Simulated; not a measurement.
# Cd: scans of the energy surface, part 2 of 3

Aim: for Cd, disturb the structure and relax it again.

DFT PBE, scalar-relativistic, plane waves, PAW.

### Step 6. Relaxing from there

input.yaml

```yaml
crystal:
  lattice:
    - [0.0, -3.8391148485, -2.4088012836]
    - [-3.3247709869, 1.9195574243, -2.4088012836]
    - [3.3247709869, 1.9195574243, -2.4088012836]
  atoms:
    - { symbol: Cd, position: [0.4953594746, 0.4950807555, 0.0021112138] }
    - { symbol: Cd, position: [0.4987106282, 0.0021832258, 0.4999132735] }
    - { symbol: Cd, position: [0.0131532887, 0.4952248637, 0.4845804372] }
    - { symbol: Cd, position: [-0.0072233916, 0.007511155, 0.0133950755] }
basis:
  ecutwfc: 420
kpoints:
  mp_grid: { grid: [6, 6, 6] }
hamiltonian:
  xc: pbe
scf:
  occupations: { method: gaussian, width: 0.15 }
output:
  forces: true
  stress: true
  eigenvalues: true
  write_density: true
  write_potential: true
  elf: true
  volumetric_format: npy
relax:
  adjacent_minimum: "off"
  f_tol: 0.01
  max_steps: 80
```

Command:

```
$ dft run input.yaml --threads 1 --pin off --max-ram 2560MiB --backend cpu --events-out ev --progress --plain --runs-dir out
```

What it wrote:

```text
Warning: output.stress: scf.convergence.dr2_threshold = 1e-7 eV (the SCF's general default) is looser than the 4e-10 eV advised for a printed stress (1e-10 eV for each atom of the cell: 4). What an SCF threshold leaves in a stress goes as its square root, and in the free energy as the threshold itself, and one threshold admits the most on a small cell: of the crystals measured, under no hybrid functional and no lock of the moments, on runs that ended without the residual-converged pass, on stresses that held no estimate of that error, the worst erred by over 100 MPa in a component at 1e-7 eV an atom and by under 5 at 1e-10. Every solve of this run answers to scf.convergence.dr2_threshold, and the tensor of one is reported: a single SCF on the reported geometry and on this run's grids (its basis.xc_grid and basis.ecutrho_ratio typed), with scf.convergence.dr2_threshold at 4e-10 eV or tighter, prints it and tightens no other solve. Else set scf.convergence.dr2_threshold to 4e-10 eV or tighter. The threshold is an SCF's pass mark: one that does not reach it within its budget of iterations ends unconverged, or closes short of it on a stop that the run arms, and scf.convergence.dr2_threshold's page says what that costs each kind of run
Warning: RAYON_NUM_THREADS=1 ignored (pool sized by the plan → 1); use --threads N
Engine: dft, aarch64-unknown-linux-gnu
Pseudopotentials: kind: paw
Pseudopotential: Cd, paw, valence charge 20, recommended cutoff 420 eV (normal), Cd.paw
Functional definition: PBE
  parameter kappa = 0.804
  parameter beta = 0.06672455060314922
  exchange = pbe_x(kappa = kappa, mu = beta*pi^2/3)
  correlation = pbe_c(beta = beta)
Crystal: 4 atoms, lattice volume = 92.239 Å³
Basis set: ecut = 420 eV, 1821 PW (Γ), exchange–correlation on 64×64×64 points (8 copies of the dense FFT grid, shifted against one another)
Bands: 48, of which v1, the nominal top of the filled ones, is band 40 counted from 1 (39 counted from 0)
Symmetry: 1 space group operations
Space group: P1 (ITA 1), of the structure as read, at distance tolerance 4.5e-5 Å
k-points: 112 of 216 (time reversal used)
Non-local potential: Cd, projectors of the file, l = 0: 3, l = 1: 2, l = 2: 2, l = 3: 1
PAW form: soft (Blöchl's): semilocal exchange-correlation on the pseudo side does not see the compensation charge
PAW one-centre angular grid: Cd, 590 points (default); XC on 64 Gauss nodes
Initial density: superposition of atomic densities (neutral atoms: chi_scale 0, normalization atom), corrected by the library's trained network
Initial wavefunctions: pseudopotential atomic-orbital guess
Functional: x = pbe(κ = 0.804, μ = 0.2195149727645171), c = pbe(β = 0.06672455060314922)
SCF iter   1: F=—  HF=-33017.785084 eV  |F-HF|=—  |Δ(HF+E_count)|=         —  Δρ=6.22e-4  dr2=3.86e-4  ethr=1.77e-3  ⟨swp⟩=6.0  Hψ=18149  notcnv=0  defer=9
preconditioner: auto → Kerker (q_TF=auto, 2.664 Å⁻¹)  [metal: Δε(μ)=0.089 eV  Ē_g=12.511 eV  σ=0.150 eV  W_gap=0.30  n_scr=26 (ndim 8)  ℏωp=26.8 eV  f_vac=0.000  D(μ)=1.08/eV (n_scr^D=6)]
SCF iter   2: F=—  HF=-33017.785987 eV  |F-HF|=—  |Δ(HF+E_count)|=   9.02e-4  Δρ=4.05e-4  dr2=1.77e-4  ethr=4.82e-7  ⟨swp⟩=2.2  Hψ=10702  notcnv=0  defer=11
SCF iter   3: F=—  HF=-33017.786031 eV  |F-HF|=—  |Δ(HF+E_count)|=   4.45e-5  Δρ=1.02e-4  dr2=1.10e-5  ethr=2.22e-7  ⟨swp⟩=2.1  Hψ=7685  notcnv=0  defer=11
iter 4 did not close the SCF: its close was put off for the readings that it lacked (scf_convergence_deferred on its scf_iter line)
SCF iter   4: F=-33017.786030 eV  HF=-33017.786030 eV  |F-HF|=2.59e-7  |Δ(HF+E_count)|=   9.79e-7  Δρ=4.28e-5  dr2=1.51e-6  ethr=1.37e-8  ⟨swp⟩=2.0  Hψ=7733  notcnv=0  defer=11
iter 5 did not close the SCF: its close was put off for the readings that it lacked (scf_convergence_deferred on its scf_iter line)
SCF iter   5: F=-33017.786031 eV  HF=-33017.786030 eV  |F-HF|=4.32e-8  |Δ(HF+E_count)|=   3.11e-7  Δρ=1.07e-5  dr2=6.73e-8  ethr=1.88e-9  ⟨swp⟩=3.0  Hψ=7882  notcnv=0  defer=11
SCF iter   6: F=-33017.786031 eV  HF=-33017.786031 eV  |F-HF|=3.03e-9  |Δ(HF+E_count)|=   5.08e-8  Δρ=2.96e-6  dr2=8.11e-9  ethr=8.41e-11  ⟨swp⟩=8.3  Hψ=31380  notcnv=0
SCF 1 converged in 6 iterations: F = -33017.786031 eV  dr2 = 8.11e-9
relax step   1: F+E_penalty+E_count = -33017.78603054 eV  Δ(F+E_penalty+E_count) = +0.000e0 eV  max|allowed force component| = 3.001e-1 eV/Å  Δτ_max = 0.0000 Å  (6 SCF iters, dr2 threshold 2.50e-6 eV, accepted)
Initial density: handed on by an earlier stage of this run
Initial wavefunctions: those handed on with the density
iter 1 solved again at ethr=5.92e-7 eV; its pass at ethr=3.10e-3 eV (dr2=4.74e-4 eV) is discarded
SCF iter   1: F=—  HF=-33017.808642 eV  |F-HF|=—  |Δ(HF+E_count)|=         —  Δρ=1.24e-3  dr2=4.02e-4  ethr=5.92e-7  ⟨swp⟩=2.2  Hψ=19398  notcnv=0  defer=114
preconditioner: auto → Kerker (q_TF=auto, 2.664 Å⁻¹)  [metal: Δε(μ)=0.097 eV  Ē_g=12.509 eV  σ=0.150 eV  W_gap=0.33  n_scr=26 (ndim 8)  ℏωp=26.8 eV  f_vac=0.000  D(μ)=1.04/eV (n_scr^D=6)]
SCF iter   2: F=—  HF=-33017.808777 eV  |F-HF|=—  |Δ(HF+E_count)|=   1.35e-4  Δρ=7.07e-4  dr2=1.50e-4  ethr=5.03e-7  ⟨swp⟩=1.0  Hψ=5132  notcnv=0  defer=114
SCF iter   3: F=—  HF=-33017.808850 eV  |F-HF|=—  |Δ(HF+E_count)|=   7.23e-5  Δρ=9.26e-5  dr2=6.79e-6  ethr=1.87e-7  ⟨swp⟩=2.9  Hψ=7923  notcnv=0  defer=114
SCF iter   4: F=-33017.808851 eV  HF=-33017.808851 eV  |F-HF|=3.46e-8  |Δ(HF+E_count)|=   1.76e-6  Δρ=3.60e-5  dr2=6.14e-7  ethr=7.04e-9  ⟨swp⟩=12.4  Hψ=35937  notcnv=0
SCF 2 converged in 4 iterations: F = -33017.808851 eV  dr2 = 6.14e-7
  Residual-converged pass: ⟨swp⟩=1.0  Hψ=5825  notcnv=0  max |occ|·‖R‖ = 7.1e-9 eV (tolerance 1.0e-8 eV)  dr2=6.14e-7  dr2_onsite=7.03e-8  max |Δocc| = 3.6e-11
relax step   2: F+E_penalty+E_count = -33017.80885139 eV  Δ(F+E_penalty+E_count) = -2.282e-2 eV  max|allowed force component| = 5.829e-2 eV/Å  Δτ_max = 0.0620 Å  (4 SCF iters, dr2 threshold 5.63e-6 eV, accepted)
SCF iter   1: F=—  HF=-33017.811356 eV  |F-HF|=—  |Δ(HF+E_count)|=         —  Δρ=9.21e-4  dr2=3.95e-4  ethr=2.23e-6  ⟨swp⟩=5.1  Hψ=15544  notcnv=0  defer=229
preconditioner: auto → Kerker (q_TF=auto, 2.664 Å⁻¹)  [metal: Δε(μ)=0.098 eV  Ē_g=12.505 eV  σ=0.150 eV  W_gap=0.33  n_scr=26 (ndim 8)  ℏωp=26.8 eV  f_vac=0.000  D(μ)=1.03/eV (n_scr^D=6)]
SCF iter   2: F=—  HF=-33017.811388 eV  |F-HF|=—  |Δ(HF+E_count)|=   3.16e-5  Δρ=5.55e-4  dr2=1.73e-4  ethr=4.93e-7  ⟨swp⟩=1.0  Hψ=6272  notcnv=0  defer=229
SCF iter   3: F=—  HF=-33017.811486 eV  |F-HF|=—  |Δ(HF+E_count)|=   9.78e-5  Δρ=7.92e-5  dr2=2.02e-6  ethr=2.17e-7  ⟨swp⟩=2.1  Hψ=7735  notcnv=0  defer=229
SCF iter   4: F=-33017.811486 eV  HF=-33017.811486 eV  |F-HF|=2.50e-8  |Δ(HF+E_count)|=   7.05e-7  Δρ=1.13e-5  dr2=1.53e-7  ethr=2.65e-10  ⟨swp⟩=12.7  Hψ=34891  notcnv=0
SCF 3 converged in 4 iterations: F = -33017.811486 eV  dr2 = 1.53e-7
relax step   3: F+E_penalty+E_count = -33017.81148638 eV  Δ(F+E_penalty+E_count) = -2.635e-3 eV  max|allowed force component| = 3.589e-3 eV/Å  Δτ_max = 0.0434 Å  (4 SCF iters, dr2 threshold 2.12e-7 eV, accepted)
iter 1 solved again at ethr=1.91e-10 eV; its pass at ethr=3.10e-3 eV (dr2=1.53e-7 eV) is discarded
SCF iter   1: F=—  HF=-33017.811411 eV  |F-HF|=—  |Δ(HF+E_count)|=         —  Δρ=1.13e-5  dr2=1.53e-7  ethr=1.91e-10  ⟨swp⟩=1.0  Hψ=13440  notcnv=0
SCF iter   2: F=-33017.811486 eV  HF=-33017.811486 eV  |F-HF|=1.65e-8  |Δ(HF+E_count)|=   7.58e-5  Δρ=7.26e-6  dr2=7.95e-8  ethr=1.25e-10  ⟨swp⟩=5.5  Hψ=27213  notcnv=0
SCF 4 converged in 2 iterations: F = -33017.811486 eV  dr2 = 7.95e-8
relax step   4: F+E_penalty+E_count = -33017.81148641 eV  Δ(F+E_penalty+E_count) = -2.255e-8 eV  max|allowed force component| = 3.583e-3 eV/Å  Δτ_max = 0.0000 Å  (2 SCF iters, accepted)
SCF converged after 2 iterations
Free energy (F): -33017.811486 eV
Harris-Foulkes:  -33017.811486 eV  (|F-HF|=1.65e-8)
Internal energy: -33017.799940 eV  (E = F + TS)
E sigma→0 (E₀):  -33017.805713 eV
Entropy (-TS):   -0.011547 eV (-2.887 meV/atom)
Fermi energy:    13.436494 eV
--- Per-component energies (eV) ---
  E_band       = -1662.031510
  E_kinetic    = 2018.301158
  E_local      = -12149.384571  (includes V_loc(G=0)·N_el)
  E_nonlocal   = 128.418418
  E_hartree    = 5691.253421
  E_xc         = -707.775441
  E_vxc        = -887.650818  (∫ρ·V_xc dr)
  E_paw        = -16328.721243  (= ΣΔE_a)
  E_vpaw       = -2154.224834  (= ΣTr[D̂ρ^β])
  E_aug_tail   = 0.000053  (compensation charges beyond the density's cutoff)
  E_ewald      = -11669.891734
  E_smearing   = -0.011547  (= −TS)
  E_closure    = 0.000000  (closes the sum)
  Σ components = -33017.811486   (vs F -33017.811486, Δ=0.00e0)
--- Forces (eV/Å), atoms counted from 1 ---
  atom   1  Cd    -0.00121352    -0.00076087    -0.00076298
  atom   2  Cd     0.00063338    -0.00006097     0.00102824
  atom   3  Cd     0.00183393     0.00358274     0.00070845
  atom   4  Cd    -0.00125379    -0.00276086    -0.00097372
  max |Σ_I F_I| component: 4.19e-8 eV/Å
--- Stress (GPa, compression-positive) ---
       -0.118913       0.000094      -0.000016
        0.000094      -0.118984      -0.000006
       -0.000016      -0.000006      -0.493839
  P = ⅓ Tr σ = -0.2439 GPa (-2.439 kbar)
--- Band table (eV; the first three rows and the last of 112) ---
  k-point 0: bands = ["-89.4682", "-89.4653", "-89.4652", "-89.4652", "-50.5341", "-50.5341", "-50.5341", "-50.5192", "-50.5192", "-50.5192", "-50.5091", "-50.5091", "-50.5091", "-50.5052", "-50.5052", "-50.4997", "3.8263", "3.8263", "3.8263", "3.9398", "3.9398", "3.9398", "4.2576", "4.2576", "4.6076", "4.8716", "4.8716", "5.0735", "5.0806", "5.0806", "5.0807", "5.2202", "5.2202", "5.2202", "5.3237", "5.3238", "5.3238", "12.7897", "12.7897", "12.7897", "14.6858", "14.6858", "14.6858", "18.7841", "18.7841", "18.7842", "21.3105", "21.3105"]
  k-point 1: bands = ["-89.4680", "-89.4654", "-89.4652", "-89.4652", "-50.5330", "-50.5330", "-50.5320", "-50.5191", "-50.5191", "-50.5182", "-50.5103", "-50.5103", "-50.5087", "-50.5062", "-50.5062", "-50.5012", "3.8624", "3.8987", "3.8989", "3.9984", "3.9986", "4.0024", "4.2534", "4.3176", "4.6278", "4.8186", "4.8862", "5.0288", "5.0293", "5.0613", "5.1335", "5.1337", "5.1675", "5.2442", "5.2816", "5.2817", "5.2992", "10.9996", "13.0969", "13.0975", "14.8156", "14.8164", "16.8663", "17.9867", "17.9888", "19.1130", "20.1763", "20.1778"]
  k-point 2: bands = ["-89.4675", "-89.4660", "-89.4652", "-89.4652", "-50.5304", "-50.5304", "-50.5261", "-50.5189", "-50.5189", "-50.5157", "-50.5132", "-50.5132", "-50.5105", "-50.5087", "-50.5076", "-50.5040", "3.9598", "4.1019", "4.1022", "4.1431", "4.1434", "4.1740", "4.2018", "4.4873", "4.6352", "4.7206", "4.7923", "4.7926", "4.9267", "4.9561", "4.9563", "4.9747", "5.0301", "5.0725", "5.2560", "5.2561", "6.0233", "8.9194", "13.8884", "13.8896", "15.1622", "15.1635", "16.7893", "16.7921", "18.4082", "18.4104", "20.0571", "20.0985"]
  k-point 111: bands = ["-89.4664", "-89.4664", "-89.4664", "-89.4647", "-50.5396", "-50.5318", "-50.5318", "-50.5318", "-50.5144", "-50.5144", "-50.5067", "-50.5067", "-50.5066", "-50.5047", "-50.5047", "-50.5047", "3.9780", "3.9780", "3.9780", "3.9964", "4.2258", "4.2258", "4.2258", "4.3881", "4.3881", "4.6497", "4.6497", "4.6497", "5.0321", "5.0321", "5.0321", "5.2170", "5.2170", "5.2170", "5.2561", "5.2561", "11.1472", "11.1473", "11.1473", "11.6084", "11.6084", "11.6084", "11.9959", "13.5238", "23.6996", "23.6996", "24.8467", "25.2833"]
--- Relaxed structure (4 steps of the walk, 4 accepted, 0 SCFs on fresh bases) ---
  F+E_penalty+E_count = -33017.81148641 eV   max|allowed force component| = 3.583e-3 eV/Å
  atoms:
    - { symbol: Cd, position: [0.4996693917971508, 0.49969552289954144, 0.00025136259708774533] }
    - { symbol: Cd, position: [0.5002486726877662, 0.00041149605680607104, 0.4999478454541119] }
    - { symbol: Cd, position: [0.000674841449413266, 0.5002233710127256, 0.4996551455031988] }
    - { symbol: Cd, position: [-0.0005929060343303471, -0.000330389969073268, 0.00014564644560142862] }
```

It took 4.6 min on 1 thread of Arm Neoverse N1, shared host; peak memory 0.57 GiB.

Relaxation path:

```
step  E - E(step 1) (eV/cell)  largest force component (eV/Å)
   1                   0.0000                          0.3001
   2                  -0.0228                          0.0583
   3                  -0.0255                          0.0036
   4                  -0.0255                          0.0036
```

Step 1 is the start.

Density in a lattice plane of the grid's cell (edges 4.53 and 4.53 Å, at 0.000 of the third edge), which holds Cd.

Ten even steps from ' ' (0.06 e/Å³) to '@' (26.58 e/Å³):
```
##**==..                                  ::==##
==--::                                    ..::--
....                                        ....
                                                
                                                
                                                
                      ......                    
                  ..::--==--::..                
                  ..==**##**==::                
                  ::++%%@@%%++::                
                  ::==**##**==::                
                  ..::--==--::..                
                      ......                    
                                                
                                                
                                                
......                                        ..
==--::..                                  ..::--
%%**==::                                  ..==**
@@%%++::                                  ::++%%
```
Columns run along the first of these edges and rows up along the second, over one cell in 24 and 20 even steps from the bottom left corner. Atoms in the plane (fractional): Cd at (0.50, 0.50), Cd at (1.00, 0.00).

ELF in the same plane.

Values, 12 rows by 12 columns:
```
0.70 0.54 0.33 0.19 0.17 0.15 0.14 0.18 0.20 0.20 0.36 0.57
0.40 0.33 0.20 0.18 0.17 0.17 0.18 0.20 0.22 0.20 0.23 0.36
0.20 0.19 0.18 0.18 0.18 0.18 0.20 0.20 0.20 0.22 0.20 0.20
0.18 0.17 0.17 0.18 0.21 0.33 0.40 0.36 0.24 0.20 0.22 0.20
0.14 0.15 0.17 0.18 0.33 0.54 0.69 0.57 0.36 0.20 0.20 0.18
0.12 0.14 0.18 0.20 0.40 0.69 0.89 0.69 0.40 0.20 0.18 0.14
0.14 0.18 0.20 0.20 0.36 0.57 0.69 0.54 0.33 0.18 0.17 0.15
0.18 0.20 0.22 0.20 0.23 0.36 0.40 0.33 0.21 0.18 0.18 0.17
0.20 0.20 0.20 0.22 0.20 0.20 0.20 0.18 0.18 0.18 0.18 0.19
0.41 0.36 0.23 0.20 0.22 0.20 0.18 0.17 0.18 0.18 0.20 0.33
0.70 0.57 0.36 0.20 0.20 0.18 0.14 0.15 0.17 0.19 0.33 0.54
0.92 0.70 0.40 0.20 0.18 0.14 0.12 0.14 0.18 0.20 0.41 0.70
```
Columns run along the first of these edges and rows up along the second, over one cell in 12 and 12 even steps from the bottom left corner. Atoms in the plane (fractional): Cd at (0.50, 0.50), Cd at (1.00, 0.00).

Both are smooth fields of the valence electrons: close to the nuclei they are not physical.

[end of part 2 of 3]
